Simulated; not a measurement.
# Pb: stress in a strained cell

Pb is deformed so: equal xx and yy strain of +1 %. What stress and forces result, by LAPW, PAW and all-electron datasets made for the crystal?

Program: an electronic-structure code. Level of theory: DFT PBE, scalar-relativistic. These are calculated values, not measurements.

## (1) The structure to begin with

Symmetry: Fd-3m, No. 227, cubic system. Conventional cell: a = 6.878 Å, b = 6.878 Å, c = 6.878 Å, α = 90.00°, β = 90.00°, γ = 90.00°. Pb (site symmetry -43m) is surrounded by 4 Pb at 2.98 Å.

Coordinates:

```
CELL_PARAMETERS angstrom
0.00000 3.43900 3.43900
3.43900 0.00000 3.43900
3.43900 3.43900 0.00000
ATOMIC_POSITIONS crystal
Pb 0.00000 0.00000 0.00000
Pb 0.25000 0.25000 0.25000
```

Atoms are numbered in the order of the input: Pb1, Pb2.

## (2) After the deformation

Space group Fd-3m before, I4_1/amd after.

## (3) LAPW, all electrons

Contents of input.yaml:

```yaml
crystal:
  lattice:
    - [0.0, 3.4733900561, 3.4390000555]
    - [3.4733900561, 0.0, 3.4390000555]
    - [3.4733900561, 3.4733900561, 0.0]
  atoms:
    - { symbol: Pb, position: [0.0, 0.0, 0.0] }
    - { symbol: Pb, position: [0.25, 0.25, 0.25] }
kpoints:
  mp_grid: { grid: [8, 8, 8] }
  band_path:
    path:
      - [0.0, 0.0, 0.0]
      - [0.0, 0.5, 0.5]
      - [0.25, 0.75, 0.5]
      - [0.0, 0.5, 0.0]
      - [0.0, 0.0, 0.0]
      - [0.5, 0.5, 0.0]
      - [0.3775125, 0.6224875, 0.0]
      - [-0.3775125, 0.3775125, 0.0]
      - [0.0, 0.0, 0.0]
    npoints: 5
scf:
  occupations: { method: fermi_dirac, width: 0.05 }
hamiltonian:
  xc: pbe
  pseudopotentials: { kind: all_electron, lapw: { basis_error: 0.00025 } }
output:
  forces: true
  stress: true
  eigenvalues: true
```

Started as:

```sh
$ dft run input.yaml --threads 1 --pin off --max-ram 3072MiB --backend cpu --events-out ev --progress --plain --runs-dir out
```

Log, shortened:

```text
LAPW: plane waves up to 8.301 Å⁻¹, error target 2.5e-4 eV per atom; small_component_spin mean_spin; Pb in spheres of 1.499 Å, 36 of its electrons in bands, Dirac shells []
[...]
Pseudopotentials: kind: all_electron
Pseudopotential: Pb, LAPW, valence charge 36, Koelling and Harmon's equation, gaussian nucleus
Functional definition: PBE
[...]
Crystal: 2 atoms, lattice volume = 82.979 Å³
Basis set: ecut = 262.5018249306618 eV, 829 PW (Γ), exchange–correlation at level 2
Bands: 44, of which v1, the nominal top of the filled ones, is band 36 counted from 1 (35 counted from 0)
Symmetry: 16 space group operations
Space group: I41/amd (ITA 141), of the structure as read, at distance tolerance 4.4e-5 Å
k-points: 59 of 512
[...]
SCF iter   1: F=—  HF=-1136132.671943 eV  |F-HF|=—  |Δ(HF+E_count)|=         —  Δρ=1.08e-2  dr2=1.42e-1  ethr=1.97e-4  ⟨swp⟩=2.9  Hψ=15959  notcnv=0
[...]
the basis was enlarged: its passes take 205.2 KiB over the memory plan, 1 of 1 planned eigensolver slots
[...]
SCF iter   7: F=-1136132.656305 eV  HF=-1136132.656305 eV  |F-HF|=2.56e-9  |Δ(HF+E_count)|=   1.42e-6  Δρ=2.51e-6  dr2=5.02e-9  ethr=4.73e-10  ⟨swp⟩=3.0  Hψ=7531  notcnv=0
[...]
NSCF: frozen V_eff on 41 k-points
SCF converged after 7 iterations
Free energy (F): -1136132.656305 eV
[...]
E sigma→0 (E₀):  -1136132.654261 eV
Entropy (-TS):   -0.004088 eV (-2.044 meV/atom)
Fermi energy:    10.334803 eV
[...]
--- Forces (eV/Å), atoms counted from 1 ---
  atom   1  Pb    -0.00000000     0.00000000     0.00000000
  atom   2  Pb     0.00000000     0.00000000     0.00000000
[...]
--- Stress (GPa, compression-positive) ---
        1.646406       0.000000       0.000000
        0.000000       1.646406       0.000000
        0.000000       0.000000       1.730047
  P = ⅓ Tr σ = 1.6743 GPa (16.743 kbar)
--- Band table (eV; the first three rows and the last of 59) ---
[...]
```

It took 92 s on 1 thread of Arm Neoverse N1, shared host; peak memory 0.5 GiB.

This run gives: pressure 1.67 GPa; no gap.

## (4) PAW with frozen cores

Contents of input.yaml:

```yaml
crystal:
  lattice:
    - [0.0, 3.4733900561, 3.4390000555]
    - [3.4733900561, 0.0, 3.4390000555]
    - [3.4733900561, 3.4733900561, 0.0]
  atoms:
    - { symbol: Pb, position: [0.0, 0.0, 0.0] }
    - { symbol: Pb, position: [0.25, 0.25, 0.25] }
kpoints:
  mp_grid: { grid: [8, 8, 8] }
scf:
  occupations: { method: fermi_dirac, width: 0.05 }
hamiltonian:
  xc: pbe
  pseudopotentials: { kind: paw }
output:
  forces: true
  stress: true
  eigenvalues: true
  efg: { contact_densities: true }
  write_density: true
  write_potential: true
  elf: true
  volumetric_format: npy
```

Started as:

```sh
$ dft run input.yaml --threads 1 --pin off --max-ram 3072MiB --backend cpu --events-out ev --progress --plain --runs-dir out
```

Log, shortened:

```text
Pb: output.efg is read without spin–orbit coupling, which moves field gradients at and beside such atoms by some per cent and up to a factor of two; PAW files take it under magnetization.noncollinear and magnetization.spin_orbit
[...]
Pseudopotentials: kind: paw
Pseudopotential: Pb, paw, valence charge 14, recommended cutoff 420 eV (normal)
Functional definition: PBE
[...]
Crystal: 2 atoms, lattice volume = 82.979 Å³
Basis set: ecut = 420 eV, 1639 PW (Γ), exchange–correlation on 72×72×72 points (8 copies of the dense FFT grid, shifted against one another)
Bands: 18, of which v1, the nominal top of the filled ones, is band 14 counted from 1 (13 counted from 0)
Symmetry: 16 space group operations
Space group: I41/amd (ITA 141), of the structure as read, at distance tolerance 4.4e-5 Å
k-points: 59 of 512
[...]
  atom   1  Pb     0.00000000     0.00000000     0.00000000
  atom   2  Pb     0.00000000     0.00000000     0.00000000
[...]
--- Stress (GPa, compression-positive) ---
        1.637622       0.000000       0.000000
        0.000000       1.637622       0.000000
        0.000000       0.000000       1.721525
  P = ⅓ Tr σ = 1.6656 GPa (16.656 kbar)
--- PAW observables at the nuclei: V_zz in 10²¹ V/m², potentials from the cell's mean, atoms counted from 1 ---
  atom   1  Pb V_zz =    +0.854450   η = 0.0000   by run symmetry: allowed
            electrostatic potential = -17476.774717 V   contact ρ = 16532239.912421 e/Å³
  atom   2  Pb V_zz =    +0.854450   η = 0.0000   by run symmetry: allowed
            electrostatic potential = -17476.774717 V   contact ρ = 16532239.912421 e/Å³
--- Band table (eV; the first three rows and the last of 59) ---
  k-point 0: bands = ["-10.3259", "-10.3205", "-10.3205", "-10.2505", "-10.2480", "-9.8422", "-9.8422", "-9.8346", "-9.8213", "-9.8166", "-4.1701", "2.8355", "7.2136", "7.2136", "7.2752", "9.2102", "9.2527", "9.2527"]
[...]
```

Run time: 16 s. Hardware: 1 thread of Arm Neoverse N1, shared host; peak memory 0.43 GiB.

This run gives: pressure 1.67 GPa; no gap; Vzz Pb1 0.85 (η = 0.00) (10²¹ V/m²).

The fields are shown in the conventional cell of this run's space group, carried over from its grid by interpolation.

Density in a lattice plane of the grid's cell (edges 4.91 and 6.88 Å, at 0.000 of the third edge), which holds Pb.

Ten even steps from ' ' (0.01 e/Å³) to '@' (10.41 e/Å³):
```
**++::..                      ..::++
::....                          ....
              ....::....            
            ..::++**++::..          
            ..--##@@##--..          
            ..::++**++::..          
              ....::....            
                                    
                                    
                                    
                                    
                                    
                                    
                                    
                                    
                                    
                                    
::....                          ....
**++::..                      ..::++
@@##--..                      ..--##
```
Columns run along the first of these edges and rows up along the second, over one cell in 18 and 20 even steps from the bottom left corner. Atoms in the plane (fractional): Pb at (0.00, 0.00), Pb at (0.50, 0.75).

ELF in the same plane.

Ten even steps from '0' (0.00) to '9' (0.42):
```
015889988888998851
678899988988999887
988999887678899988
888998851015889988
667888830003888876
334689961016998643
112589997679998521
001368899999886310
000135788888753100
000012456665421000
000001122322110000
000000011111000000
111000000000000011
322110000000001122
665421000000012456
888753100000135788
999886310001368899
679998521112589997
016998643334689961
003888876667888830
```
Columns run along the first of these edges and rows up along the second, over one cell in 18 and 20 even steps from the bottom left corner. Atoms in the plane (fractional): Pb at (0.00, 0.00), Pb at (0.50, 0.75).

Both are smooth fields of the valence electrons: close to the nuclei they are not physical.

## (5) Datasets made for this crystal

input.yaml: that of step 4 with these lines changed.

```diff
@@ -14,3 +14,3 @@
   xc: pbe
-  pseudopotentials: { kind: paw }
+  pseudopotentials: { kind: all_electron, datasets: crystal }
 output:
@@ -20,5 +20 @@
   efg: { contact_densities: true }
-  write_density: true
-  write_potential: true
-  elf: true
-  volumetric_format: npy
```

Started as:

```sh
$ dft run input.yaml --threads 1 --pin off --max-ram 3072MiB --backend cpu --events-out ev --progress --plain --runs-dir out
```

Log, shortened:

```text
[...]
band count auto-derived: 19 (N_el = 28.0; filled up to band 14; 18 by the electrons, moments and atoms)
Pb: output.efg is read without spin–orbit coupling, which moves field gradients at and beside such atoms by some per cent and up to a factor of two; PAW files take it under magnetization.noncollinear and magnetization.spin_orbit
[...]
Pseudopotentials: kind: all_electron
Pseudopotential: Pb, paw, valence charge 14, recommended cutoff 240 eV (normal), Koelling and Harmon's equation, gaussian nucleus
Functional definition: PBE
[...]
Crystal: 2 atoms, lattice volume = 82.979 Å³
Basis set: ecut = 240 eV, 725 PW (Γ), exchange–correlation on 50×50×50 points (8 copies of the dense FFT grid, shifted against one another)
Bands: 19, of which v1, the nominal top of the filled ones, is band 14 counted from 1 (13 counted from 0)
Symmetry: 16 space group operations
[...]
  atom   1  Pb    -0.00000000     0.00000000     0.00000000
  atom   2  Pb     0.00000000     0.00000000     0.00000000
[...]
--- Stress (GPa, compression-positive) ---
        1.646442       0.000000       0.000000
        0.000000       1.646442       0.000000
        0.000000      -0.000000       1.730061
  P = ⅓ Tr σ = 1.6743 GPa (16.743 kbar)
--- PAW observables at the nuclei: V_zz in 10²¹ V/m², potentials from the cell's mean, atoms counted from 1 ---
  atom   1  Pb V_zz =    +0.866015   η = 0.0000   by run symmetry: allowed
            electrostatic potential = -17476.742692 V   contact ρ = 16521079.290916 e/Å³
  atom   2  Pb V_zz =    +0.866015   η = 0.0000   by run symmetry: allowed
            electrostatic potential = -17476.742692 V   contact ρ = 16521079.290916 e/Å³
--- Band table (eV; the first three rows and the last of 59) ---
  k-point 0: bands = ["-6.8860", "-6.8804", "-6.8804", "-6.8104", "-6.8077", "-6.4021", "-6.4021", "-6.3948", "-6.3811", "-6.3767", "-0.7301", "6.2747", "10.6542", "10.6542", "10.7158", "12.6509", "12.6933"]
[...]
```

It took 17 s on 1 thread of Arm Neoverse N1, shared host; peak memory 0.41 GiB.

Result: pressure 1.67 GPa; no gap; Vzz Pb1 0.87 (η = 0.00) (10²¹ V/m²).

## (6) Side by side

Stress (GPa, compression positive):

```
          method    xx    yy    zz    yz    xz    xy
            LAPW  1.65  1.65  1.73  0.00  0.00  0.00
             PAW  1.64  1.64  1.72  0.00  0.00  0.00
crystal datasets  1.65  1.65  1.73  0.00  0.00  0.00
```

```
          method  pressure (GPa)  Vzz Pb1 (10²¹ V/m²)  SCF cycles, all passes
            LAPW            1.67                    –                       7
             PAW            1.67                 0.85                       7
crystal datasets            1.67                 0.87                       9
```

## (7) Results

| quantity | value |
| --- | --- |
| pressure | LAPW 1.67, PAW 1.67, crystal datasets 1.67 GPa |
| largest shear or deviatoric stress (LAPW) | 0.06 GPa |

**Reading.** The largest part of the stress beyond the pressure is 0.06 GPa in size, in the zz component; the atoms are carried along and not relaxed. No run of the undeformed cell stands beside it, so the pressure holds what the given cell had before the change. PAW: stress within 0.01 GPa of LAPW. Crystal datasets: stress within 0.01 GPa of LAPW. Spin-orbit coupling is left out, though the cell holds Pb; in elements this heavy it can shift bands and gaps by tenths of an eV.
